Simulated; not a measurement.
# AlN with one O guest: a line through a two-coordinate scan

One line of a two-coordinate grid on AlN with one O guest (13 atoms in the cell, cell charge −2): place of O13 along a1 is varied, at place of O13 along a2 = 0.250.

Method: DFT LDA, scalar-relativistic, plane waves, PAW.

13 further runs of the same task are left out: 13 set aside as unsound or not needed.

## 1. The starting structure

Symmetry: P6_3mc, No. 186, hexagonal system. Conventional cell: a = 3.089 Å, b = 3.089 Å, c = 4.943 Å, α = 90.00°, β = 90.00°, γ = 120.00°. Al (site symmetry 3m) is surrounded by 4 N at 1.88 to 1.89 Å. Around N (site symmetry 3m) lie 4 Al at 1.88 to 1.89 Å.

As a file:

```xyz
4
Lattice="3.0888 0.0000 0.0000 -1.5444 2.6750 0.0000 0.0000 0.0000 4.9430" Properties=species:S:1:pos:R:3 pbc="T T T"
Al    0.0000    1.7833    0.0074
Al    1.5444    0.8917    2.4789
N     0.0000    1.7833    1.8956
N     1.5444    0.8917    4.3671
```

It is the result of an earlier relaxation at this level (volume 10.21 Å³/atom; gap on the mesh: 4.42 eV).

## 2. Plan of the line

Atoms count from 1 in the order of the input.

A guest moved over a lattice plane through the rigid host; the plane is (1 0 0) of the conventional cell, half-way across the widest gap between atomic layers, origin above Al4.

First coordinate, place of O13 along a1: 8 values from 0.000 to 0.875, periodic. Second coordinate, place of O13 along a2: 8 values from 0.000 to 0.875, periodic.

Nothing else is relaxed (host rigid, guest held in the plane). Points are written as (first, second).

The two vectors of the plane (Å): (1.544, -2.675, 0.000); (0.000, 0.000, -4.943).

## 3. The run at (0/8, 2/8) of the map's two axes

input.yaml reads:

```yaml
crystal:
  lattice:
    - [-4.6332595461, -2.6750136462, 0.0]
    - [-4.6332595461, 2.6750136462, 0.0]
    - [-3.0888396974, 0.0, -4.9429778715]
  atoms:
    - { symbol: Al, position: [0.333832851, 0.0004995176, 0.9985014471] }
    - { symbol: Al, position: [0.0004995176, 0.6671661843, 0.9985014471] }
    - { symbol: Al, position: [0.6671661843, 0.333832851, 0.9985014471] }
    - { symbol: Al, position: [0.5004995176, 0.833832851, 0.4985014471] }
    - { symbol: Al, position: [0.1671661843, 0.5004995176, 0.4985014471] }
    - { symbol: Al, position: [0.833832851, 0.1671661843, 0.4985014471] }
    - { symbol: "N", position: [0.461167149, 0.1278338157, 0.6164985529] }
    - { symbol: "N", position: [0.1278338157, 0.7945004824, 0.6164985529] }
    - { symbol: "N", position: [0.7945004824, 0.461167149, 0.6164985529] }
    - { symbol: "N", position: [0.6278338157, 0.961167149, 0.1164985529] }
    - { symbol: "N", position: [0.2945004824, 0.6278338157, 0.1164985529] }
    - { symbol: "N", position: [0.961167149, 0.2945004824, 0.1164985529] }
    - { symbol: O, position: [0.2504367875, 0.7504995176, 0.7485014471] }
total_charge: -2
basis:
  ecutwfc: 420
kpoints:
  mp_grid: { grid: [6, 6, 4] }
hamiltonian:
  xc: lda
scf:
  occupations: { method: gaussian, width: 0.05 }
output:
  forces: true
  stress: true
  eigenvalues: true
  write_density: true
  write_potential: true
  elf: true
  volumetric_format: npy
```

Launch:

```
> dft run input.yaml --threads 4 --pin off --max-ram 8192MiB --backend cpu --events-out ev --progress --plain --runs-dir out
```

The log of the run (excerpt; [...] marks lines left out):

```text
Warning: RAYON_NUM_THREADS=4 ignored (pool sized by the plan → 4); use --threads N
[...]
Pseudopotentials: kind: paw
Pseudopotential: Al, paw, valence charge 3, recommended cutoff 420 eV (normal), Al.paw
Pseudopotential: N, paw, valence charge 5, recommended cutoff 420 eV (normal), N.paw
Pseudopotential: O, paw, valence charge 6, recommended cutoff 420 eV (normal), O.paw
Functional definition: SPW92
[...]
Crystal: 13 atoms, lattice volume = 122.527 Å³
Basis set: ecut = 420 eV, 2375 PW (Γ)
Bands: 41, of which v1, the nominal top of the filled ones, is band 28 counted from 1 (27 counted from 0)
Symmetry: 1 space group operations
Space group: P1 (ITA 1), of the structure as read, at distance tolerance 5.0e-5 Å
k-points: 76 of 144 (time reversal used)
[...]
SCF iter   1: F=—  HF=-5860.876465 eV  |F-HF|=—  |Δ(HF+E_count)|=         —  Δρ=8.68e-2  dr2=1.12e1  ethr=1.77e-3  ⟨swp⟩=7.6  Hψ=16825  notcnv=0  defer=113
[...]
SCF iter  10: F=-5857.637499 eV  HF=-5857.637499 eV  |F-HF|=1.88e-8  |Δ(HF+E_count)|=   3.99e-8  Δρ=5.02e-6  dr2=2.40e-8  ethr=1.79e-10  ⟨swp⟩=17.4  Hψ=25210  notcnv=0
[...]
SCF converged after 10 iterations
Free energy (F): -5857.637499 eV
[...]
E sigma→0 (E₀):  -5857.636823 eV
Entropy (-TS):   -0.001352 eV (-0.104 meV/atom)
Fermi energy:    13.139140 eV
[...]
--- Forces (eV/Å), atoms counted from 1 ---
  atom   1  Al     0.14301401    -0.15049467     0.08596850
  atom   2  Al     3.72764330     2.36642362    -8.29245689
  atom   3  Al    -0.14284201    -0.07479364     0.26631063
  atom   4  Al    -6.19295497    -3.51971044     7.73680063
  atom   5  Al     0.44412423     0.15901572     0.76913539
  atom   6  Al     0.41393152     0.26494677     0.33862169
  atom   7  N     -1.02628419     0.17549335    -0.35056399
  atom   8  N     20.58135916    11.82143485    18.02665292
[...]
--- Stress (GPa, compression-positive) ---
       24.326792      18.542825       6.463297
       18.542824       2.936157       3.675603
        6.463298       3.675603      50.850270
  P = ⅓ Tr σ = 26.0377 GPa (260.377 kbar)
--- Band table (eV; the first three rows and the last of 76) ---
[...]
```

It took 26 s on 4 threads of Intel Xeon Platinum 8375C at 2.90GHz (Ice Lake), shared host; peak memory 0.63 GiB.

Density in a lattice plane of the grid's cell (edges 5.35 and 5.35 Å, at 0.116 of the third edge), which holds N.

Ten even steps from ' ' (0.09 e/Å³) to '@' (3.67 e/Å³):
```
                      ..--**@@@@@@##--..        
                        ..--**%%@@%%==::..      
          ..              ..::==++++==::..      
      ....::::....            ..::::::....      
    ....--======::..              ......        
    ..::==##%%%%++--..                          
    ..::==##@@@@@@++::..                        
      ..::++%%@@@@##==..                        
        ..::==##%%##==::..                      
          ....--====--::..              ........
..            ......::....            ..::::::::
--..                                ..::--++**++
##==..                              ..::==##@@@@
@@##--..                              ..--##@@@@
@@%%==::                              ..::==##@@
##**==::..                              ..::--++
------::..              ........            ..::
..........            ..::------::..            
                    ..::==**##**==::..          
                    ..::==##@@@@%%++::          
```
Columns run along the first of these edges and rows up along the second, over one cell in 24 and 20 even steps from the bottom left corner. Atoms in the plane (fractional): N at (0.63, 0.96), N at (0.29, 0.63), N at (0.96, 0.29).

ELF in the same plane.

Ten even steps from '0' (0.02) to '9' (0.87):
```
001111000279984127885200
012344310037998547997410
124678874113689889998521
246789998632346789998631
258899999863112467888521
269997668985210123454200
048997314787410001121000
026999522688631000122100
003699876799742001245552
632357888999863113567888
974223578999863124688999
997311235678752125899889
798631011234320015899744
278752000111100003899730
369863100112321001589973
789985211235676521257888
999986311357899984223678
789986312578999998521245
345663102589987899742112
012221000589973268863100
```
Columns run along the first of these edges and rows up along the second, over one cell in 24 and 20 even steps from the bottom left corner. Atoms in the plane (fractional): N at (0.63, 0.96), N at (0.29, 0.63), N at (0.96, 0.29).

Both are smooth fields of the valence electrons: close to the nuclei they are not physical.

Outside the cores ELF peaks at 0.91 on the N–Al line, 0.7 Å from N; 0.90 on the O–Al line, 0.6 Å from O; 0.89 beside O, off the lines to its neighbours, 0.6 Å from O.

## 4. The same system, input altered

input.yaml, as its differences from that of step 3:

```diff
@@ -19,5 +19,5 @@
     - { symbol: O, position: [0.2504367875, 0.7504995176, 0.7485014471] }
-total_charge: -2
+total_charge: -1
 basis:
-  ecutwfc: 420
+  ecutwfc: "500 eV"
 kpoints:
@@ -30,7 +30,3 @@
   forces: true
+  eigenvalues: true
   stress: true
-  eigenvalues: true
-  write_density: true
-  write_potential: true
-  elf: true
-  volumetric_format: npy
```

Launch:

```
> dft run input.yaml --threads 4 --pin off --max-ram 8192MiB --backend cpu --events-out ev --progress --plain --runs-dir out
```

The log of the run (excerpt; [...] marks lines left out):

```text
Warning: RAYON_NUM_THREADS=4 ignored (pool sized by the plan → 4); use --threads N
[...]
[... 5 set-up lines as earlier in the session ...]
[...]
Crystal: 13 atoms, lattice volume = 122.527 Å³
Basis set: ecut = 500 eV, 3163 PW (Γ)
Bands: 41, of which v1, the nominal top of the filled ones, is band 28 counted from 1 (27 counted from 0)
[... 2 set-up lines as earlier in the session ...]
k-points: 76 of 144 (time reversal used)
[...]
SCF iter   1: F=—  HF=-5871.616457 eV  |F-HF|=—  |Δ(HF+E_count)|=         —  Δρ=4.81e-2  dr2=3.27e0  ethr=1.77e-3  ⟨swp⟩=7.4  Hψ=16762  notcnv=0  defer=104
[...]
SCF converged after 9 iterations
Free energy (F): -5870.644941 eV
[...]
E sigma→0 (E₀):  -5870.643213 eV
Entropy (-TS):   -0.003456 eV (-0.266 meV/atom)
Fermi energy:    12.858293 eV
[...]
--- Forces (eV/Å), atoms counted from 1 ---
  atom   1  Al     0.24505590    -0.23994674    -0.06293430
  atom   2  Al     3.59657801     2.16193315    -8.65138063
  atom   3  Al    -0.15439874     0.23285182    -0.02411805
  atom   4  Al    -6.16043665    -3.47492486     7.50428738
  atom   5  Al     0.67496015    -0.24349076     0.89638380
  atom   6  Al     0.29538639     0.70304991     0.42000479
  atom   7  N     -1.10793721     0.19564520    -0.12704342
  atom   8  N     20.43705571    11.91549111    18.18053828
[...]
--- Stress (GPa, compression-positive) ---
       31.104579      19.262074       7.674088
       19.262073       8.704066       4.410731
        7.674091       4.410733      52.668967
  P = ⅓ Tr σ = 30.8259 GPa (308.259 kbar)
--- Band table (eV; the first three rows and the last of 76) ---
[...]
```

Wall time 15 s (4 threads of Intel Xeon Platinum 8375C at 2.90GHz (Ice Lake), shared host); peak memory 0.72 GiB.

## 5. Can this result be trusted?

This run ends as converged. That alone doesn't make the input a sound one.

Look at the input: total_charge is -1. With this charge the calculation describes a differently charged system.

The way back: set total_charge to -2.

```csv
run,ending,energy change,pressure (GPa),gap (eV),force (eV/Å),cycles,time
step 3,converged,-,26.0,0.00,29.80,10,26 s
altered,converged,not comparable,30.8,0.00,29.84,9,15 s
```

Total energies don't compare across a change of charge; the pressure goes from 26.0 to 30.8 GPa and the largest force goes from 29.80 to 29.84 eV/Å. The cutoff changed too.

## 6. Grid point (1/8, 2/8) of the map's two axes

input.yaml, as its differences from that of step 3:

```diff
@@ -18,3 +18,3 @@
     - { symbol: "N", position: [0.961167149, 0.2945004824, 0.1164985529] }
-    - { symbol: O, position: [0.2504367875, 0.7504995176, 0.7485014471] }
+    - { symbol: O, position: [0.2921034542, 0.6671661843, 0.7485014471] }
 total_charge: -2
```

Launch:

```
> dft run input.yaml --threads 4 --pin off --max-ram 8192MiB --backend cpu --events-out ev --progress --plain --runs-dir out
```

The log of the run (excerpt; [...] marks lines left out):

```text
Warning: RAYON_NUM_THREADS=4 ignored (pool sized by the plan → 4); use --threads N
[...]
[... 5 set-up lines as earlier in the session ...]
[...]
Crystal: 13 atoms, lattice volume = 122.527 Å³
Basis set: ecut = 420 eV, 2375 PW (Γ)
Bands: 41, of which v1, the nominal top of the filled ones, is band 28 counted from 1 (27 counted from 0)
[... 2 set-up lines as earlier in the session ...]
k-points: 76 of 144 (time reversal used)
[...]
SCF iter   1: F=—  HF=-5862.531617 eV  |F-HF|=—  |Δ(HF+E_count)|=         —  Δρ=8.61e-2  dr2=1.09e1  ethr=1.77e-3  ⟨swp⟩=7.3  Hψ=16671  notcnv=0  defer=114
[...]
SCF converged after 10 iterations
Free energy (F): -5859.337006 eV
[...]
E sigma→0 (E₀):  -5859.335923 eV
Entropy (-TS):   -0.002168 eV (-0.167 meV/atom)
Fermi energy:    13.175451 eV
[...]
--- Forces (eV/Å), atoms counted from 1 ---
  atom   1  Al     0.61904783    -0.22942709    -0.03367395
  atom   2  Al     1.68179049     3.18411744    -6.25890323
  atom   3  Al    -0.43889269    -0.46266618     0.38781477
  atom   4  Al    -5.20710171    -1.93107204     5.56432545
  atom   5  Al     0.95236028     0.39288901     1.18574892
  atom   6  Al    -0.13325919     0.21857690     0.07152285
  atom   7  N     -0.29220188     0.01241734    -0.71591258
  atom   8  N     11.60477428    12.13025979    11.97452743
[...]
--- Stress (GPa, compression-positive) ---
       10.489651      16.939681       3.300208
       16.939682       9.790550       3.151805
        3.300207       3.151803      38.732595
  P = ⅓ Tr σ = 19.6709 GPa (196.709 kbar)
--- Band table (eV; the first three rows and the last of 76) ---
[...]
```

Run time: 24 s. Hardware: 4 threads of Intel Xeon Platinum 8375C at 2.90GHz (Ice Lake), shared host; peak memory 0.63 GiB.

Density in a lattice plane of the grid's cell (edges 5.35 and 5.83 Å, at 0.667 of the third edge), which holds Al and O.

Ten even steps from '0' (0.06 e/Å³) to '9' (7.43 e/Å³):
```
0000000000000000000000
0000110000000000000000
0001343200000000000000
0001489620000000000000
0011379962000000000000
0012247973100000000000
0012223442100000000000
0011211111000000000000
0001110000000000000000
0000000000000000000000
0000000000000000000000
0000000000000000000000
0000000000000000000000
0000000000000000000000
0000111000000000000000
0001222100000000000000
0001244310000000000000
0001244431000000000000
0000124431000000000000
0000011221000000000000
```
Columns run along the first of these edges and rows up along the second, over one cell in 22 and 20 even steps from the bottom left corner. Atoms in the plane (fractional): Al at (0.00, 1.00), O at (0.29, 0.75).

ELF in the same plane.

Ten even steps from '0' (0.01) to '9' (0.90):
```
0001223467764221223200
0026863112332222223331
2137998641011111122333
5435877786100111111234
6655763489511122110124
7886675589831344310014
6998666789832477642112
4899974457621588864211
2589996322211589876431
1147997521111378886542
2112455432222245665543
2211112333333222333322
2344433222222222111111
2367876421111222111001
2468998753111112222111
3678888985210011233211
2689854687520001223211
0499962378741001122000
0048986678863101111000
0002578889864211122000
```
Columns run along the first of these edges and rows up along the second, over one cell in 22 and 20 even steps from the bottom left corner. Atoms in the plane (fractional): Al at (0.00, 1.00), O at (0.29, 0.75).

Both are smooth fields of the valence electrons: close to the nuclei they are not physical.

Maxima of ELF outside the ion cores: 0.91 on the N–Al line, 0.7 Å from N; 0.90 on the O–Al line, 0.6 Å from O; 0.89 beside O, off the lines to its neighbours, 0.6 Å from O.

## 7. A run with other settings

input.yaml, as its differences from that of step 6:

```diff
@@ -2,5 +2,5 @@
   lattice:
-    - [-4.6332595461, -2.6750136462, 0.0]
-    - [-4.6332595461, 2.6750136462, 0.0]
-    - [-3.0888396974, 0.0, -4.9429778715]
+    - [-3.24328168, -1.87250955, 0.0]
+    - [-3.24328168, 1.87250955, 0.0]
+    - [-2.16218779, 0.0, -3.46008451]
   atoms:
@@ -28,9 +28,6 @@
   occupations: { method: gaussian, width: 0.05 }
+  max_iter: 75
 output:
   forces: true
+  eigenvalues: true
   stress: true
-  eigenvalues: true
-  write_density: true
-  write_potential: true
-  elf: true
-  volumetric_format: npy
```

Launch:

```
> dft run input.yaml --threads 4 --pin off --max-ram 8192MiB --backend cpu --events-out ev --progress --plain --runs-dir out
```

The log of the run:

```text
Warning: RAYON_NUM_THREADS=4 ignored (pool sized by the plan → 4); use --threads N
Engine: dft, x86_64-unknown-linux-gnu
[... 5 set-up lines as earlier in the session ...]
  exchange = slater_x
  correlation = pw_c
Crystal: 13 atoms, lattice volume = 42.027 Å³
Basis set: ecut = 420 eV, 821 PW (Γ)
Bands: 41, of which v1, the nominal top of the filled ones, is band 28 counted from 1 (27 counted from 0)
[... 1 set-up line as earlier in the session ...]
Space group: P1 (ITA 1), of the structure as read, at distance tolerance 3.5e-5 Å
k-points: 76 of 144 (time reversal used)
Non-local potential: Al, projectors of the file, l = 0: 2, l = 1: 2, l = 2: 1
Non-local potential: N, projectors of the file, l = 0: 2, l = 1: 2, l = 2: 1
Non-local potential: O, projectors of the file, l = 0: 2, l = 1: 2, l = 2: 1
PAW form: soft (Blöchl's): semilocal exchange-correlation on the pseudo side does not see the compensation charge
PAW frozen core: Al, regenerated for the run's functional, and the local potential with it (the file was generated under x = pbe(κ = 0.804, μ = 0.2195149727645171), c = pbe(β = 0.06672455060314922))
PAW frozen core: N, regenerated for the run's functional, and the local potential with it (the file was generated under x = pbe(κ = 0.804, μ = 0.2195149727645171), c = pbe(β = 0.06672455060314922))
PAW frozen core: O, regenerated for the run's functional, and the local potential with it (the file was generated under x = pbe(κ = 0.804, μ = 0.2195149727645171), c = pbe(β = 0.06672455060314922))
PAW one-centre angular grid: Al, 110 points (default); XC on 64 Gauss nodes
PAW one-centre angular grid: N, 110 points (default); XC on 64 Gauss nodes
PAW one-centre angular grid: O, 110 points (default); XC on 64 Gauss nodes
Initial density: superposition of atomic densities (neutral atoms scaled as one to the charged cell's electrons: chi_scale 0, normalization atom), corrected by the library's trained network
Initial wavefunctions: pseudopotential atomic-orbital guess
Functional: x = slater, c = lda
SCF iter   1: F=—  HF=-5580.958071 eV  |F-HF|=—  |Δ(HF+E_count)|=         —  Δρ=2.59e-1  dr2=1.85e1  ethr=1.77e-3  ⟨swp⟩=21.9  Hψ=39682  notcnv=0  defer=262
preconditioner: auto → none  [insulator: Δε(μ)=0.138 eV  Ē_g=24.546 eV  σ=0.050 eV  W_gap=0.95  n_scr=14 (ndim 8)  ℏωp=42.9 eV  f_vac=0.016  D(μ)=0.12/eV (n_scr^D=0)  ε∞_Penn≈4.0]
SCF iter   2: F=—  HF=-5574.221007 eV  |F-HF|=—  |Δ(HF+E_count)|=    6.74e0  Δρ=8.01e-2  dr2=1.37e0  ethr=1.77e-3  ⟨swp⟩=7.6  Hψ=13748  notcnv=0  defer=605
SCF iter   3: F=—  HF=-5573.879075 eV  |F-HF|=—  |Δ(HF+E_count)|=   3.42e-1  Δρ=3.01e-2  dr2=1.84e-1  ethr=1.77e-3  ⟨swp⟩=5.8  Hψ=8393  notcnv=0  defer=586
SCF iter   4: F=—  HF=-5573.860808 eV  |F-HF|=—  |Δ(HF+E_count)|=   1.83e-2  Δρ=7.72e-3  dr2=1.22e-2  ethr=3.29e-4  ⟨swp⟩=5.8  Hψ=7943  notcnv=0  defer=588
SCF iter   5: F=—  HF=-5573.860544 eV  |F-HF|=—  |Δ(HF+E_count)|=   2.64e-4  Δρ=2.03e-3  dr2=1.06e-3  ethr=2.18e-5  ⟨swp⟩=5.1  Hψ=8671  notcnv=0  defer=583
SCF iter   6: F=—  HF=-5573.860403 eV  |F-HF|=—  |Δ(HF+E_count)|=   1.42e-4  Δρ=7.43e-4  dr2=1.95e-4  ethr=1.90e-6  ⟨swp⟩=4.2  Hψ=8355  notcnv=0  defer=354
automatic band count: iteration 6 solves 38 bands in place of 41: the levels show a gap, and the empty bands left out lie too high to hold charge; the band table lists the bands solved (type scf.n_extra_bands for more)
SCF iter   7: F=—  HF=-5573.860349 eV  |F-HF|=—  |Δ(HF+E_count)|=   5.34e-5  Δρ=1.44e-4  dr2=3.33e-6  ethr=3.48e-7  ⟨swp⟩=8.4  Hψ=12621  notcnv=0  defer=574
automatic band count: iteration 7 solves 41 bands in place of 38: the levels no longer show a gap clear of their residuals, so the SCF keeps every band
SCF iter   8: F=—  HF=-5573.860347 eV  |F-HF|=—  |Δ(HF+E_count)|=   1.85e-6  Δρ=5.03e-5  dr2=9.65e-7  ethr=5.95e-9  ⟨swp⟩=5.2  Hψ=10635  notcnv=0  defer=574
SCF iter   9: F=-5573.860347 eV  HF=-5573.860347 eV  |F-HF|=2.75e-8  |Δ(HF+E_count)|=   2.70e-7  Δρ=1.24e-5  dr2=3.76e-8  ethr=1.79e-10  ⟨swp⟩=30.6  Hψ=44165  notcnv=0
Error: refused after 9 iterations: one_centre_occupation = 3.25e0 (threshold 2.00e0); read on the Al atom at site 3 (counted from 0), in its partial waves of l = 2. The loop had accepted its state. The figure is how many electrons the atom's PAW partial-wave expansion lays in one spin orbital inside its sphere. Of a state that the partial waves describe, at an atom whose sphere does not reach far into another's, it is at most what a level can hold: about one, and more with the corrected tetrahedra; the threshold leaves room over one. Most likely the run has filled a ghost state, a level that the dataset's projectors bind and the atom lacks (a dataset that is sound under one functional can have one under another), or spheres, of atoms or of an atom and its images, overlap so deeply that the expansion counts electrons twice. The SCF's residuals do not see that, and the energy, the forces and the levels can be wrong by many eV: no result is given. To try: another dataset for the element (`hamiltonian.pseudopotentials`: `source: dft` if the run read another table, another `kind`, or another file under `paw`); where atoms stand so close that spheres overlap deeply, one of a smaller sphere or a norm-conserving one, and a check of the cell and the positions; where they do not, in a run that starts from atoms and not from what this one saved, a damped mixing, which may end on a state that leaves the ghost empty: `scf.mixing.preconditioner: none` with `scf.mixing.beta` at its default or smaller; at another step of the mixing, smaller or larger, or under a restart policy an SCF can converge to a state of higher free energy: the input reference at `scf.mixing.restart` says how to compare two converged runs, both of this deck on this dataset (the refused run is not one); this check reads filled levels alone, so hold a damped run's empty levels and gap against another dataset's. If no spheres overlap deeply and the dataset is of this program's library, report it, with the deck
```

Wall time 10 s (4 threads of Intel Xeon Platinum 8375C at 2.90GHz (Ice Lake), shared host); peak memory 0.42 GiB.

## 8. Why it ended so

The SCF settled after 9 cycles, but the program rejected the state: the PAW expansion on Al puts 3.25 electrons into one spin orbital, where Pauli's rule allows one and the program refuses over 2. Such a state lies outside what the potentials can describe, so there is no result.

The structure was scaled down until the atoms press into each other. The shortest distance in the input is 0.82 Å, between atoms 8 (N) and 13 (O).

Fix: restore the intended size.

(Continued in part 2 of 2.)
